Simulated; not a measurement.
# SnO2: interstitial Si

What does interstitial Si do to the electrons of SnO2 (I4_1/amd host)? The defect is relaxed in a supercell and its densities are compared with the perfect crystal's.

Program: an electronic-structure code. Level of theory: DFT PBE, scalar-relativistic, plane waves, PAW. These are calculated values, not measurements.

## Step 1: The starting structure

It takes space group I4_1/amd (No. 141, tetragonal). The conventional cell has a = 4.000 Å, b = 4.000 Å, c = 10.247 Å, α = 90.00°, β = 90.00°, γ = 90.00°. Sn (site symmetry -4m2) is surrounded by 6 O at 2.06 to 2.09 Å. O (site symmetry 2mm) has 3 Sn at 2.06 to 2.09 Å in its first shell of neighbours.

Coordinates:

```
Sn O
1.0
     6.00021   -2.00007   -5.12368
    -2.00007    6.00021   -5.12368
     8.00027    8.00027    0.00000
Sn O
16 32
Direct
  0.62500 0.87500 0.25000
  0.12500 0.37500 0.25000
  0.37500 0.12500 0.50000
  0.87500 0.62500 0.50000
  0.12500 0.37500 0.75000
  0.62500 0.87500 0.75000
  0.87500 0.62500 0.00000
  0.37500 0.12500 0.00000
  0.00000 0.00000 0.00000
  0.50000 0.50000 0.00000
  0.75000 0.25000 0.25000
  0.25000 0.75000 0.25000
  0.50000 0.50000 0.50000
  0.00000 0.00000 0.50000
  0.25000 0.75000 0.75000
  0.75000 0.25000 0.75000
  0.20348 0.20348 0.39826
  0.70348 0.70348 0.39826
  0.95348 0.45348 0.64826
  0.45348 0.95348 0.64826
  0.70348 0.70348 0.89826
  0.20348 0.20348 0.89826
  0.45348 0.95348 0.14826
  0.95348 0.45348 0.14826
  0.42152 0.67152 0.35174
  0.92152 0.17152 0.35174
  0.17152 0.92152 0.60174
  0.67152 0.42152 0.60174
  0.92152 0.17152 0.85174
  0.42152 0.67152 0.85174
  0.67152 0.42152 0.10174
  0.17152 0.92152 0.10174
  0.79652 0.79652 0.10174
  0.29652 0.29652 0.10174
  0.54652 0.04652 0.35174
  0.04652 0.54652 0.35174
  0.29652 0.29652 0.60174
  0.79652 0.79652 0.60174
  0.04652 0.54652 0.85174
  0.54652 0.04652 0.85174
  0.82848 0.07848 0.14826
  0.32848 0.57848 0.14826
  0.57848 0.32848 0.39826
  0.07848 0.82848 0.39826
  0.32848 0.57848 0.64826
  0.82848 0.07848 0.64826
  0.07848 0.82848 0.89826
  0.57848 0.32848 0.89826
```

The runs take a perfect supercell of 48 atoms; the defect goes to fractional position (0.333, 0.417, 0.417).

## Step 2: The perfect supercell

input.yaml reads:

```yaml
crystal:
  lattice:
    - [6.000206, -2.000069, -5.123679]
    - [-2.000069, 6.000206, -5.123679]
    - [8.000274, 8.000274, -1.0e-06]
  atoms:
    - { symbol: Sn, position: [0.625, 0.875, 0.25] }
    - { symbol: Sn, position: [0.125, 0.375, 0.25] }
    - { symbol: Sn, position: [0.375, 0.125, 0.5] }
    - { symbol: Sn, position: [0.875, 0.625, 0.5] }
    - { symbol: Sn, position: [0.125, 0.375, 0.75] }
    - { symbol: Sn, position: [0.625, 0.875, 0.75] }
    - { symbol: Sn, position: [0.875, 0.625, 0.0] }
    - { symbol: Sn, position: [0.375, 0.125, 0.0] }
    - { symbol: Sn, position: [0.0, 0.0, 0.0] }
    - { symbol: Sn, position: [0.5, 0.5, 0.0] }
    - { symbol: Sn, position: [0.75, 0.25, 0.25] }
    - { symbol: Sn, position: [0.25, 0.75, 0.25] }
    - { symbol: Sn, position: [0.5, 0.5, 0.5] }
    - { symbol: Sn, position: [0.0, 0.0, 0.5] }
    - { symbol: Sn, position: [0.25, 0.75, 0.75] }
    - { symbol: Sn, position: [0.75, 0.25, 0.75] }
    - { symbol: O, position: [0.203478, 0.203478, 0.398261] }
    - { symbol: O, position: [0.703478, 0.703478, 0.398261] }
    - { symbol: O, position: [0.953478, 0.453478, 0.648261] }
    - { symbol: O, position: [0.453478, 0.953478, 0.648261] }
    - { symbol: O, position: [0.703478, 0.703478, 0.898261] }
    - { symbol: O, position: [0.203478, 0.203478, 0.898261] }
    - { symbol: O, position: [0.453478, 0.953478, 0.148261] }
    - { symbol: O, position: [0.953478, 0.453478, 0.148261] }
    - { symbol: O, position: [0.421522, 0.671522, 0.351739] }
    - { symbol: O, position: [0.921522, 0.171522, 0.351739] }
    - { symbol: O, position: [0.171522, 0.921522, 0.601739] }
    - { symbol: O, position: [0.671522, 0.421522, 0.601739] }
    - { symbol: O, position: [0.921522, 0.171522, 0.851739] }
    - { symbol: O, position: [0.421522, 0.671522, 0.851739] }
    - { symbol: O, position: [0.671522, 0.421522, 0.101739] }
    - { symbol: O, position: [0.171522, 0.921522, 0.101739] }
    - { symbol: O, position: [0.796522, 0.796522, 0.101739] }
    - { symbol: O, position: [0.296522, 0.296522, 0.101739] }
    - { symbol: O, position: [0.546522, 0.046522, 0.351739] }
    - { symbol: O, position: [0.046522, 0.546522, 0.351739] }
    - { symbol: O, position: [0.296522, 0.296522, 0.601739] }
    - { symbol: O, position: [0.796522, 0.796522, 0.601739] }
    - { symbol: O, position: [0.046522, 0.546522, 0.851739] }
    - { symbol: O, position: [0.546522, 0.046522, 0.851739] }
    - { symbol: O, position: [0.828478, 0.078478, 0.148261] }
    - { symbol: O, position: [0.328478, 0.578478, 0.148261] }
    - { symbol: O, position: [0.578478, 0.328478, 0.398261] }
    - { symbol: O, position: [0.078478, 0.828478, 0.398261] }
    - { symbol: O, position: [0.328478, 0.578478, 0.648261] }
    - { symbol: O, position: [0.828478, 0.078478, 0.648261] }
    - { symbol: O, position: [0.078478, 0.828478, 0.898261] }
    - { symbol: O, position: [0.578478, 0.328478, 0.898261] }
basis:
  ecutwfc: 420
  fft_grid_basis: typed
kpoints:
  mp_grid: { grid: [2, 2, 1] }
hamiltonian:
  xc: pbe
  pseudopotentials: { kind: paw }
scf:
  occupations: { method: gaussian, width: 0.05 }
output:
  forces: true
  stress: false
  eigenvalues: true
  bader: false
  write_density: true
  volumetric_format: npy
```

Run with:

```
dft run input.yaml --threads 4 --pin off --max-ram 10240MiB --backend cpu --events-out ev --progress --plain --runs-dir out
```

The program printed (excerpt; [...] marks lines left out):

```text
Warning: RAYON_NUM_THREADS=4 ignored (pool sized by the plan → 4); use --threads N
[...]
Pseudopotentials: kind: paw
Pseudopotential: Sn, paw, valence charge 14, recommended cutoff 420 eV (normal), Sn.paw
Pseudopotential: O, paw, valence charge 6, recommended cutoff 420 eV (normal), O.paw
Functional definition: PBE
[...]
Crystal: 48 atoms, lattice volume = 655.876 Å³
Basis set: ecut = 420 eV, 12805 PW (Γ), exchange–correlation on 120×120×160 points (8 copies of the dense FFT grid, shifted against one another)
Bands: 256, of which v1, the nominal top of the filled ones, is band 208 counted from 1 (207 counted from 0)
Symmetry: 32 space group operations
[...]
SCF iter   6: F=-114540.520477 eV  HF=-114540.520477 eV  |F-HF|=2.88e-9  |Δ(HF+E_count)|=   8.80e-7  Δρ=2.59e-6  dr2=4.56e-8  ethr=2.40e-11  ⟨swp⟩=12.0  Hψ=3207  notcnv=0
[...]
SCF converged after 6 iterations
Free energy (F): -114540.520477 eV
[...]
E sigma→0 (E₀):  -114540.520477 eV
Fermi energy:    7.814092 eV
[...]
--- Forces (eV/Å), atoms counted from 1 ---
  atom   1  Sn    -0.00000070     0.00000070     0.00000000
  atom   2  Sn    -0.00000070     0.00000070     0.00000000
  atom   3  Sn    -0.00000070     0.00000070     0.00000000
  atom   4  Sn    -0.00000070     0.00000070     0.00000000
  atom   5  Sn    -0.00000070     0.00000070     0.00000000
  atom   6  Sn    -0.00000070     0.00000070     0.00000000
  atom   7  Sn    -0.00000070     0.00000070     0.00000000
  atom   8  Sn    -0.00000070     0.00000070     0.00000000
[...]
--- Band table (eV) ---
[...]
```

It took 2.5 s on 4 threads of AMD EPYC 9R45 (Zen 5), shared host; peak memory 2.5 GiB.

## Step 3: Relaxing the defect cell

Atoms within 3.2 Å of the site are nudged at random by about 0.03 Å, and the nearest get small starting moments, so that symmetry and spin can break.

Edit input.yaml of step 2 so:

```diff
@@ -7,4 +7,4 @@
     - { symbol: Sn, position: [0.625, 0.875, 0.25] }
-    - { symbol: Sn, position: [0.125, 0.375, 0.25] }
-    - { symbol: Sn, position: [0.375, 0.125, 0.5] }
+    - { symbol: Sn, position: [0.1196866214, 0.3779999661, 0.2526957866] }
+    - { symbol: Sn, position: [0.3779637871, 0.1227020949, 0.4999551382] }
     - { symbol: Sn, position: [0.875, 0.625, 0.5] }
@@ -17,4 +17,4 @@
     - { symbol: Sn, position: [0.75, 0.25, 0.25] }
-    - { symbol: Sn, position: [0.25, 0.75, 0.25] }
-    - { symbol: Sn, position: [0.5, 0.5, 0.5] }
+    - { symbol: Sn, position: [0.2481059453, 0.7568676159, 0.2468151453] }
+    - { symbol: Sn, position: [0.5000935951, 0.4970548224, 0.5010065997], spin: 0.5 }
     - { symbol: Sn, position: [0.0, 0.0, 0.5] }
@@ -22,3 +22,3 @@
     - { symbol: Sn, position: [0.75, 0.25, 0.75] }
-    - { symbol: O, position: [0.203478, 0.203478, 0.398261] }
+    - { symbol: O, position: [0.1977434988, 0.19557309, 0.4042843025] }
     - { symbol: O, position: [0.703478, 0.703478, 0.398261] }
@@ -30,3 +30,3 @@
     - { symbol: O, position: [0.953478, 0.453478, 0.148261] }
-    - { symbol: O, position: [0.421522, 0.671522, 0.351739] }
+    - { symbol: O, position: [0.426061714, 0.6710573536, 0.3523974125], spin: 0.5 }
     - { symbol: O, position: [0.921522, 0.171522, 0.351739] }
@@ -41,4 +41,4 @@
     - { symbol: O, position: [0.546522, 0.046522, 0.351739] }
-    - { symbol: O, position: [0.046522, 0.546522, 0.351739] }
-    - { symbol: O, position: [0.296522, 0.296522, 0.601739] }
+    - { symbol: O, position: [0.0443111159, 0.5440386747, 0.3536215054] }
+    - { symbol: O, position: [0.2978425911, 0.30024803, 0.5999545563], spin: 0.5 }
     - { symbol: O, position: [0.796522, 0.796522, 0.601739] }
@@ -47,4 +47,4 @@
     - { symbol: O, position: [0.828478, 0.078478, 0.148261] }
-    - { symbol: O, position: [0.328478, 0.578478, 0.148261] }
-    - { symbol: O, position: [0.578478, 0.328478, 0.398261] }
+    - { symbol: O, position: [0.3330399525, 0.5787695939, 0.145082215] }
+    - { symbol: O, position: [0.5743354353, 0.3358047592, 0.3912573354], spin: 0.5 }
     - { symbol: O, position: [0.078478, 0.828478, 0.398261] }
@@ -54,2 +54,5 @@
     - { symbol: O, position: [0.578478, 0.328478, 0.898261] }
+    - { symbol: Si, position: [0.3286805973, 0.412598338, 0.4194522964], spin: 0.5 }
+magnetization:
+  spin_polarized: true
 basis:
@@ -67,5 +70,10 @@
   stress: false
-  eigenvalues: true
+  eigenvalues: false
   bader: false
-  write_density: true
+  write_density: false
   volumetric_format: npy
+  populations: true
+relax:
+  adjacent_minimum: "off"
+  max_steps: 30
+  f_tol: 0.05
```

Run with:

```
dft run input.yaml --threads 4 --pin off --max-ram 10240MiB --backend cpu --events-out ev --progress --plain --runs-dir out
```

The program printed:

```text
settings of this run that can trade accuracy for cost: output.eigenvalues: false. Do not mix this run's numbers with those of runs without the same settings; the input reference describes each key
Warning: RAYON_NUM_THREADS=4 ignored (pool sized by the plan → 4); use --threads N
Engine: dft, x86_64-unknown-linux-gnu
[... 3 set-up lines as earlier in the session ...]
Pseudopotential: Si, paw, valence charge 4, recommended cutoff 420 eV (normal), Si.paw
[... 1 set-up line as earlier in the session ...]
  parameter kappa = 0.804
  parameter beta = 0.06672455060314922
  exchange = pbe_x(kappa = kappa, mu = beta*pi^2/3)
  correlation = pbe_c(beta = beta)
Crystal: 49 atoms, lattice volume = 655.876 Å³
Basis set: ecut = 420 eV, 12805 PW (Γ), exchange–correlation on 120×120×160 points (8 copies of the dense FFT grid, shifted against one another)
Bands: 261, of which v1, the nominal top of the filled ones, is band 210 counted from 1 (209 counted from 0)
Symmetry: 1 space group operations
Space group: P1 (ITA 1), of the structure as read, at distance tolerance 8.7e-5 Å
Magnetic group: BNS 1.1 (UNI 1), of the structure as read, at distance tolerance 8.7e-5 Å
k-points: 4
Non-local potential: Sn, projectors of the file, l = 0: 2, l = 1: 2, l = 2: 2, l = 3: 2
Non-local potential: O, projectors of the file, l = 0: 2, l = 1: 2, l = 2: 1
Non-local potential: Si, projectors of the file, l = 0: 2, l = 1: 2, l = 2: 2
PAW form: soft (Blöchl's): semilocal exchange-correlation on the pseudo side does not see the compensation charge
PAW one-centre angular grid: Sn, 590 points (default); XC on 64 Gauss nodes
PAW one-centre angular grid: O, 110 points (default); XC on 64 Gauss nodes
PAW one-centre angular grid: Si, 110 points (default); XC on 64 Gauss nodes
Initial density: superposition of atomic densities (chi_scale 0.1, normalization cell, long waves kept (reshape's long-wave potential 0.22 eV rms))
Starting moments: Σ|m| = 2.5 μB on 5 of 49 sites
Initial wavefunctions: pseudopotential atomic-orbital guess
Functional: x = pbe(κ = 0.804, μ = 0.2195149727645171), c = pbe(β = 0.06672455060314922)
SCF iter   1: F=—  HF=-115176.106469 eV  |F-HF|=—  |Δ(HF+E_count)|=         —  Δρ=4.33e-2 (↑4.00e-2 ↓4.33e-2)  dr2=3.48e1  dr2_m=5.29e-1  M=0.794 μB ∫|m|=0.913 μB  β_m=0.30  ethr=3.10e-3  ⟨swp⟩=6.0  Hψ=8990  notcnv=0  defer=173
preconditioner: auto → Kerker (q_TF=auto, 2.533 Å⁻¹)  [metal: Δε(μ)=0.030 eV  Ē_g=19.733 eV  σ=0.050 eV  W_gap=0.32  n_scr=188 (ndim 8)  ℏωp=29.7 eV  f_vac=0.049  D(μ)=6.72/eV (n_scr^D=32)]
spin=Collinear: Kerker preconditioning applied to the charge; magnetization (m = ρ↑ − ρ↓) channel mixes plain (no charge-response kernel on spin).
SCF iter   2: F=—  HF=-115170.863687 eV  |F-HF|=—  |Δ(HF+E_count)|=    5.24e0  Δρ=2.92e-2 (↑2.71e-2 ↓2.92e-2)  dr2=1.55e1  dr2_m=2.97e-1  M=0.663 μB ∫|m|=0.781 μB  β_m=0.30  ethr=3.10e-3  ⟨swp⟩=3.0  Hψ=3292  notcnv=0  defer=348
preconditioner: auto → Resta (q_TF=auto, 2.533 Å⁻¹)  ε∞=3.3  [insulator: Δε(μ)=0.128 eV  Ē_g=19.596 eV  σ=0.050 eV  W_gap=0.51  n_scr=188 (ndim 8)  ℏωp=29.7 eV  f_vac=0.051  D(μ)=7.28/eV (n_scr^D=32)  ε∞_Penn≈3.3]
spin=Collinear: Resta preconditioning applied to the charge; magnetization (m = ρ↑ − ρ↓) channel mixes plain (no charge-response kernel on spin).
SCF iter   3: F=—  HF=-115167.235348 eV  |F-HF|=—  |Δ(HF+E_count)|=    3.63e0  Δρ=1.25e-2 (↑1.25e-2 ↓1.24e-2)  dr2=2.09e0  dr2_m=1.88e-1  M=0.501 μB ∫|m|=0.628 μB  β_m=0.30  ethr=3.10e-3  ⟨swp⟩=2.2  Hψ=2932  notcnv=0  defer=348
SCF iter   4: F=—  HF=-115166.946230 eV  |F-HF|=—  |Δ(HF+E_count)|=   2.89e-1  Δρ=5.24e-3 (↑5.08e-3 ↓5.24e-3)  dr2=2.67e-1  dr2_m=1.06e-1  M=0.489 μB ∫|m|=0.591 μB  β_m=0.30  ethr=4.97e-4  ⟨swp⟩=2.9  Hψ=3748  notcnv=0  defer=351
[... 121 lines left out ...]
    - { symbol: O, position: [0.4303832139530394, 0.9681058658114708, 0.6930609141729753] }
    - { symbol: O, position: [0.7200507275597706, 0.6972952665382078, 0.8907770223153595] }
    - { symbol: O, position: [0.2289859949645601, 0.20220399166246464, 0.8728542541499084] }
    - { symbol: O, position: [0.4414413084243578, 0.9626663493515768, 0.16728071858363763] }
    - { symbol: O, position: [0.9503773529999745, 0.45606038340376737, 0.14917768055138086] }
    - { symbol: O, position: [0.3683103227739337, 0.5933560924040594, 0.36131362399491523] }
    - { symbol: O, position: [0.9351962954586577, 0.18891620720205382, 0.357443756984763] }
    - { symbol: O, position: [0.1679012504880258, 0.8916567599825396, 0.6215815583936678] }
    - { symbol: O, position: [0.6770234768882767, 0.4089208420787013, 0.5961502644968357] }
    - { symbol: O, position: [0.9311124580211587, 0.1687713646130085, 0.8438033696598819] }
    - { symbol: O, position: [0.4527631268371243, 0.6531286965091883, 0.8314437128601975] }
    - { symbol: O, position: [0.6554750652918491, 0.43106420003735973, 0.11808096434945647] }
    - { symbol: O, position: [0.15711006811295097, 0.9641707801452302, 0.11150518999004533] }
    - { symbol: O, position: [0.7958159059078452, 0.8110361173723473, 0.09125645655346687] }
    - { symbol: O, position: [0.29203328840425535, 0.3165120702463285, 0.09421615898791447] }
    - { symbol: O, position: [0.5969001701801364, 0.01616961503427261, 0.3760031012460918] }
    - { symbol: O, position: [0.010890658548627197, 0.6043621221737316, 0.3196845361848903] }
    - { symbol: O, position: [0.2550069329758602, 0.3004548620010092, 0.5687015237626054] }
    - { symbol: O, position: [0.7838746749973178, 0.8176249005748671, 0.5871885511998869] }
    - { symbol: O, position: [0.046372900292886154, 0.5280929767338801, 0.8668061117006269] }
    - { symbol: O, position: [0.5605004431974074, 0.03498945515022478, 0.8691556772252385] }
    - { symbol: O, position: [0.8275050710956485, 0.09973902215575436, 0.1331957457454789] }
    - { symbol: O, position: [0.32094890197675185, 0.6394182612693555, 0.1071285893008821] }
    - { symbol: O, position: [0.5321405813259601, 0.3247869274093812, 0.392572613342152] }
    - { symbol: O, position: [0.09153306170696263, 0.825403143433845, 0.4103808529330162] }
    - { symbol: O, position: [0.3246364698655858, 0.5732337076801924, 0.6489214941797078] }
    - { symbol: O, position: [0.8405141428074188, 0.07902185653199278, 0.6512351234741149] }
    - { symbol: O, position: [0.089353850247116, 0.8120807417117177, 0.9174344797988897] }
    - { symbol: O, position: [0.5917076102588585, 0.32780636996845136, 0.9058489349045782] }
    - { symbol: Si, position: [0.3043291346915974, 0.37625008062063536, 0.39269073493743656] }
--- Löwdin populations: 49 sites ---
  site symbol       q [e]    m [muB]
     0     Sn     12.3733    -0.0000
     1     Sn     12.5942    -0.0000
     2     Sn     12.3246    -0.0000
     3     Sn     12.3313    -0.0000
     4     Sn     12.2992     0.0000
     5     Sn     12.2809     0.0000
     6     Sn     12.2671     0.0000
     7     Sn     12.2999     0.0000
     8     Sn     12.2802    -0.0000
     9     Sn     12.2948     0.0000
    10     Sn     12.3358    -0.0000
    11     Sn     12.2933     0.0000
    12     Sn     12.3734    -0.0000
    13     Sn     12.3074     0.0000
    14     Sn     12.2971     0.0000
    15     Sn     12.2929     0.0000
    16      O      6.7718    -0.0000
    17      O      6.7875     0.0000
    18      O      6.8116    -0.0000
    19      O      6.7854    -0.0000
    20      O      6.8110    -0.0000
    21      O      6.8122     0.0000
    22      O      6.7927     0.0000
    23      O      6.7931     0.0000
    24      O      6.7809     0.0000
    25      O      6.8052     0.0000
    26      O      6.8070    -0.0000
    27      O      6.8018    -0.0000
    28      O      6.8048    -0.0000
    29      O      6.8044     0.0000
    30      O      6.8168    -0.0000
    31      O      6.7995     0.0000
    32      O      6.8069     0.0000
    33      O      6.8096    -0.0000
    34      O      6.7932     0.0000
    35      O      6.8103     0.0000
    36      O      6.7674    -0.0000
    37      O      6.8081    -0.0000
    38      O      6.8135    -0.0000
    39      O      6.8047     0.0000
    40      O      6.8078    -0.0000
    41      O      6.8267    -0.0000
    42      O      6.7437     0.0000
    43      O      6.8127    -0.0000
    44      O      6.8011    -0.0000
    45      O      6.8070    -0.0000
    46      O      6.8119     0.0000
    47      O      6.8068    -0.0000
    48     Si      2.8311     0.0000
  spilling = 0.005491 (of n_electrons = 420.000000)
settings of this run that can trade accuracy for cost: output.eigenvalues: false. Do not mix this run's numbers with those of runs without the same settings; the input reference describes each key
```

It took 1.8 min on 4 threads of AMD EPYC 9R45 (Zen 5), shared host; peak memory 3.6 GiB.

| step | energy from step 1 (eV) | largest force component (eV/Å) |
| --- | --- | --- |
| 1 | 0.000 | 8.669 |
| 2 | -3.385 | 2.528 |
| 3 | -4.187 | 1.073 |
| 4 | -4.567 | 0.406 |
| 5 | -4.698 | 0.342 |
| 6 | -4.765 | 0.424 |
| 7 | -4.888 | 0.614 |
| 8 | -5.009 | 0.853 |
| 9 | -5.146 | 0.569 |
| 10 | -5.244 | 0.568 |
| 11 | -5.294 | 0.345 |
| 12 | -5.316 | 0.112 |
| 13 | -5.316 | 0.206 |
| 14 | -5.323 | 0.057 |
| 15 | -5.324 | 0.033 |

(Continued in part 2 of 4.)
